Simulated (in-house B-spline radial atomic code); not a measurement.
# Sg⁹⁸⁺: excited configurations

How much energy does it take to promote electrons of Sg⁹⁸⁺ to other shells? Each configuration is solved by itself and compared with the reference.

The numbers are computed with in-house B-spline radial atomic code version 1 (Dirac-Hartree-Fock, average of configuration, Fermi nucleus, basis-set limit), except any that are marked as measured or tabulated.

## 1. The system

- element: seaborgium (Z = 106)
- charge: +98
- electrons: 8
- configuration: [He] 2s2 2p4
- Hamiltonian: Dirac-Coulomb
- nucleus: Fermi, rms radius 5.967 fm

The outer shells:

[He] 2s2 2p4
```
[He] core
2s [↑↓]
2p [↑↓][↑ ][↑ ]
```

The boxes draw the filling by Hund's rule, which heavy ions in jj coupling don't follow; these runs average over all states of the configuration.

Input settings:

```ini
Z = 106
electrons = 8.0
configuration = [He] 2s2 2p4
hamiltonian = dirac
method = hf
spin_polarised = False
nucleus = fermi
rms_radius = 5.966643181944908
mass_number = 269
atomic_mass = 269.128495
speed_of_light = 137.035999084
```

The reference is known from an earlier run: -22832.978954 hartree in all. Up to eight levels, counted from the top:

| orbital | occupation | energy (eV) | <r> (bohr) |
| --- | --- | --- | --- |
| 1s1/2 | 2 | -178969.1 | 0.01085 |
| 2s1/2 | 2 | -44668.2 | 0.04385 |
| 2p1/2 | 1.33333 | -43998.9 | 0.03450 |
| 2p3/2 | 2.66667 | -35648.2 | 0.04616 |

## 2. [He] 2s2 2p3 5p1

The settings differ from step 1 so:

```diff
@@ -2,3 +2,3 @@
 electrons = 8.0
-configuration = [He] 2s2 2p4
+configuration = [He] 2s2 2p3 5p1
 hamiltonian = dirac
```

Main fields of the result record, rounded:

```text
status: converged
scf [iteration, energy, orbital gradient]:
  - [1, -21615.243416, 14.3]
  - [2, -21632.8236658, 0.111]
  - [3, -21632.8249847, 0.0549]
  - [4, -21632.8253078, 0.0271]
  - [5, -21632.8254127, 0.000302]
  - [6, -21632.8254127, 7.26e-07]
energy [hartree]: {"total": -21632.8254127, "kinetic": 32530.9477055, "nuclear": -54779.9800537, "coulomb": 767.826017225, "exact_exchange": -151.619081725}
breit [hartree]: {"gaunt": 36.45407, "retardation": -2.350624, "frequency_dependence": -0.7673361}
qed [hartree]: {"self_energy": 58.84948, "uehling": -19.37075, "wichmann_kroll": 1.175494}
recoil [hartree]: 0.03512904
total_with_corrections [hartree]: -21558.799948
orbitals [hartree, bohr; first row names the columns]:
  - ["name", "occ", "eps", "<r>"]
  - ["1s1/2", 2.0, -6602.0934, 0.010846]
  - ["2s1/2", 2.0, -1656.5744, 0.043713]
  - ["2p1/2", 1.0, -1635.1819, 0.034355]
  - ["2p3/2", 2.0, -1326.0115, 0.045936]
  - ["5p1/2", 0.33333, -224.13882, 0.31931]
  - ["5p3/2", 0.66667, -206.04733, 0.34856]
sum_r [bohr^k]: {"-1": 517.2682, "1": 0.5741563, "2": 0.1417843}
energy_minus_base [hartree]: 1200.15354
energy_minus_base_with_corrections [hartree]: 1196.53641
```

It took 0.35 s on 1 thread, shared host.

energy_minus_base is the energy less that of the reference run.

## 3. Run with [He] 2s1 2p4 5s1

The settings differ from step 2 so:

```diff
@@ -2,3 +2,3 @@
 electrons = 8.0
-configuration = [He] 2s2 2p3 5p1
+configuration = [He] 2s1 2p4 5s1
 hamiltonian = dirac
```

Result record:

```text
status: converged
scf [iteration, energy, orbital gradient]:
  - [1, -21398.4188257, 27.2]
  - [2, -21417.3023882, 3.37]
  - [3, -21417.2913505, 1.43]
  - [4, -21417.2903918, 0.588]
  - [5, -21417.2916893, 0.158]
  - [6, -21417.2917804, 0.0191]
  - [7, -21417.2917867, 0.0277]
  - [8, -21417.291788, 0.00159]
  - [9, -21417.291788, 0.000633]
  - [10, -21417.291788, 0.000108]
  - [11, -21417.291788, 9.49e-06]
  - [12, -21417.291788, 2.28e-06]
  - [13, -21417.291788, 1.82e-07]
energy [hartree]: {"total": -21417.291788, "kinetic": 31677.0779094, "nuclear": -53716.1743915, "coulomb": 760.967537325, "exact_exchange": -139.162843215}
breit [hartree]: {"gaunt": 36.90385, "retardation": -2.550683, "frequency_dependence": -1.072082}
qed [hartree]: {"self_energy": 55.22136, "uehling": -18.07142, "wichmann_kroll": 1.104186}
recoil [hartree]: 0.0320874
total_with_corrections [hartree]: -21345.724481
orbitals [hartree, bohr; first row names the columns]:
  - ["name", "occ", "eps", "<r>"]
  - ["1s1/2", 2.0, -6601.0627, 0.010852]
  - ["2s1/2", 1.0, -1651.5186, 0.0445]
  - ["2p1/2", 1.3333, -1633.8666, 0.034352]
  - ["2p3/2", 2.6667, -1324.0606, 0.045969]
  - ["5s1/2", 1.0, -232.52595, 0.32626]
sum_r [bohr^k]: {"-1": 507.1966, "1": 0.5608534, "2": 0.1320553}
energy_minus_base [hartree]: 1415.68717
energy_minus_base_with_corrections [hartree]: 1409.61188
```

It took 0.61 s on 1 thread, shared host.

## 4. Configuration [He] 2s2 2p3 4p1

The settings differ from step 3 so:

```diff
@@ -2,3 +2,3 @@
 electrons = 8.0
-configuration = [He] 2s1 2p4 5s1
+configuration = [He] 2s2 2p3 4p1
 hamiltonian = dirac
```

Result record:

```text
status: converged
scf [iteration, energy, orbital gradient]:
  - [1, -21739.6371306, 14.3]
  - [2, -21757.1769918, 0.112]
  - [3, -21757.178681, 0.0553]
  - [4, -21757.1790937, 0.0273]
  - [5, -21757.1792271, 0.000368]
  - [6, -21757.1792271, 1.48e-06]
  - [7, -21757.1792271, 9.83e-09]
energy [hartree]: {"total": -21757.1792271, "kinetic": 32687.5126258, "nuclear": -55077.0960575, "coulomb": 784.316947522, "exact_exchange": -151.912742925}
breit [hartree]: {"gaunt": 36.67443, "retardation": -2.38937, "frequency_dependence": -0.781508}
qed [hartree]: {"self_energy": 58.8968, "uehling": -19.37808, "wichmann_kroll": 1.176079}
recoil [hartree]: 0.03518025
total_with_corrections [hartree]: -21682.9456961
orbitals [hartree, bohr; first row names the columns]:
  - ["name", "occ", "eps", "<r>"]
  - ["1s1/2", 2.0, -6599.4554, 0.010847]
  - ["2s1/2", 2.0, -1654.3893, 0.04372]
  - ["2p1/2", 1.0, -1632.9161, 0.034358]
  - ["2p3/2", 2.0, -1323.8687, 0.045941]
  - ["4p1/2", 0.33333, -360.52637, 0.19404]
  - ["4p3/2", 0.66667, -324.38506, 0.21726]
sum_r [bohr^k]: {"-1": 520.0713, "1": 0.4448921, "2": 0.06199028}
energy_minus_base [hartree]: 1075.79973
energy_minus_base_with_corrections [hartree]: 1072.39066
```

It took 0.38 s on 1 thread, shared host.

## 5. Configuration [He] 2s1 2p4 6p1

The settings differ from step 4 so:

```diff
@@ -2,3 +2,3 @@
 electrons = 8.0
-configuration = [He] 2s2 2p3 4p1
+configuration = [He] 2s1 2p4 6p1
 hamiltonian = dirac
```

Result record:

```text
status: converged
scf [iteration, energy, orbital gradient]:
  - [1, -21318.3068856, 20.7]
  - [2, -21337.1931875, 0.315]
  - [3, -21337.1961553, 0.155]
  - [4, -21337.1968763, 0.0765]
  - [5, -21337.1971075, 0.00106]
  - [6, -21337.1971076, 2.12e-06]
  - [7, -21337.1971076, 7.36e-09]
energy [hartree]: {"total": -21337.1971076, "kinetic": 31544.201938, "nuclear": -53494.0536412, "coulomb": 751.603686941, "exact_exchange": -138.949091341}
breit [hartree]: {"gaunt": 36.85625, "retardation": -2.548664, "frequency_dependence": -1.082972}
qed [hartree]: {"self_energy": 55.00534, "uehling": -17.99304, "wichmann_kroll": 1.099938}
recoil [hartree]: 0.03184213
total_with_corrections [hartree]: -21265.828413
orbitals [hartree, bohr; first row names the columns]:
  - ["name", "occ", "eps", "<r>"]
  - ["1s1/2", 2.0, -6602.5005, 0.010852]
  - ["2s1/2", 1.0, -1659.4826, 0.043695]
  - ["2p1/2", 1.3333, -1635.1782, 0.034349]
  - ["2p3/2", 2.6667, -1325.3173, 0.045965]
  - ["6p1/2", 0.33333, -152.50809, 0.47487]
  - ["6p3/2", 0.66667, -142.20873, 0.51025]
sum_r [bohr^k]: {"-1": 505.0989, "1": 0.7322261, "2": 0.2914606}
energy_minus_base [hartree]: 1495.78185
energy_minus_base_with_corrections [hartree]: 1489.50794
```

Run time: 0.42 s. Hardware: 1 thread, shared host.

## 6. Run with [He] 2s2 2p3 5s1

The settings differ from step 5 so:

```diff
@@ -2,3 +2,3 @@
 electrons = 8.0
-configuration = [He] 2s1 2p4 6p1
+configuration = [He] 2s2 2p3 5s1
 hamiltonian = dirac
```

Result record:

```text
status: converged
scf [iteration, energy, orbital gradient]:
  - [1, -21628.9591378, 14.5]
  - [2, -21646.5082636, 0.131]
  - [3, -21646.5108748, 0.0643]
  - [4, -21646.5115091, 0.0316]
  - [5, -21646.5117127, 0.000528]
  - [6, -21646.5117127, 1.56e-06]
  - [7, -21646.5117127, 9.76e-09]
energy [hartree]: {"total": -21646.5117127, "kinetic": 32582.6220508, "nuclear": -54845.5945192, "coulomb": 768.285278728, "exact_exchange": -151.824523061}
breit [hartree]: {"gaunt": 36.41323, "retardation": -2.337777, "frequency_dependence": -0.7496521}
qed [hartree]: {"self_energy": 59.04476, "uehling": -19.44576, "wichmann_kroll": 1.179479}
recoil [hartree]: 0.03534326
total_with_corrections [hartree]: -21572.3720924
orbitals [hartree, bohr; first row names the columns]:
  - ["name", "occ", "eps", "<r>"]
  - ["1s1/2", 2.0, -6602.0594, 0.010846]
  - ["2s1/2", 2.0, -1656.5751, 0.04371]
  - ["2p1/2", 1.0, -1635.1181, 0.034357]
  - ["2p3/2", 2.0, -1325.9499, 0.045938]
  - ["5s1/2", 1.0, -225.76396, 0.32703]
sum_r [bohr^k]: {"-1": 517.8893, "1": 0.5623796, "2": 0.1321368}
energy_minus_base [hartree]: 1186.46724
energy_minus_base_with_corrections [hartree]: 1182.96426
```

Wall time 0.34 s (1 thread, shared host).

## 7. The excitation energies

| net move | configuration | energy above the reference (eV) | with Breit, QED, recoil (eV) | largest <r> (bohr) |
| --- | --- | --- | --- | --- |
| 2p → 4p | [He] 2s2 2p3 4p1 | 29274.0 | 29181.2 | 0.217 |
| 2p → 5s | [He] 2s2 2p3 5s1 | 32285.4 | 32190.1 | 0.327 |
| 2p → 5p | [He] 2s2 2p3 5p1 | 32657.8 | 32559.4 | 0.349 |
| 2s → 5s | [He] 2s1 2p4 5s1 | 38522.8 | 38357.5 | 0.326 |
| 2s → 6p | [He] 2s1 2p4 6p1 | 40702.3 | 40531.6 | 0.510 |

Quantum defects of the promoted electron, δ = n − ζ/√(−2ε) with ζ = 99 and ε its orbital energy in hartree:

| promotion | δ |
| --- | --- |
| 2p → 4p | 0.183 |
| 2p → 5s | 0.341 |
| 2p → 5p | 0.193 |
| 2s → 5s | 0.409 |
| 2s → 6p | 0.199 |

At the bottom stands 2p → 4p (29274.0 eV), at the top 2s → 6p (40702.3 eV). 2 of them lie more than 2 % above the ionisation threshold that Koopmans' theorem gives (35648.2 eV), where such states can decay by emitting an electron. Of those tabulated, the defect is largest for 5s (0.41) and least for 4p (0.18); at this charge much of the defect is relativistic. Two partly filled shells share a symmetry and can mix in the average, which may lower the energy, for: 2p → 4p; 2p → 5p; 2s → 5s; 2s → 6p. These are averages over configurations, without correlation, not spectroscopic levels.
